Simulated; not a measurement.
# B in [He] 2s2 2p1: an all-electron calculation

Wanted: eigenvalues, radial structure and energy terms of neutral boron.

Method: scalar-relativistic Kohn-Sham, exchange-only B88, spin-polarised, spherical densities, point nucleus; open shells are filled with parallel spins first. Code: a radial shooting solver on a logarithmic mesh, Libxc functionals.

**1. The system**

| Quantity | Value |
| --- | --- |
| element | boron (Z = 5) |
| charge | 0 |
| electrons | 5 |
| configuration | [He] 2s2 2p1 |

Outer shells as boxes (Hund's rule):

B
```
[He] core
2s [↑↓]
2p [↑ ][  ][  ]
```

**2. The run**

The run's settings:

```text
Z 5
configuration [He] 2s2 2p1
relativity scalar-relativistic
functional b88,
spin polarised
nucleus point
c 137.035999084
```

Command:

```bash
> python run_ks.py task.json out
```

The same process makes all the runs of this session.

Q: Predict the outcome of this run.

As calculated:

```
                        quantity                   value
                    total energy       -24.52500 hartree
exchange-correlation share of it                 15.17 %
                            −T/E                  1.0006
          highest occupied level        2p up, -3.466 eV
    most extended occupied level  2p up, <r> = 2.29 bohr
 radius at density 0.001 e/bohr³               3.92 bohr
    maxima of the radial density                       2
         ionisation energy, NIST         8.298 (exp.) eV
```

**Reading.** The radial density shows 2 maxima for 2 occupied principal shells. Minus the highest eigenvalue, 3.466 eV, is 42 % of the tabulated ionisation energy (8.298 eV); the potential of a semilocal functional falls off too fast, so its top eigenvalue is too shallow. Open shells are spherical and high-spin; term and fine-structure splittings are not resolved.

**Sources of the measured values.**

From NIST: ionisation energy of B 8.29802 eV.

Time and hardware: the run behind this took 0.07 s (wall time) on one thread of AMD EPYC 7R43. The host was shared with other jobs.
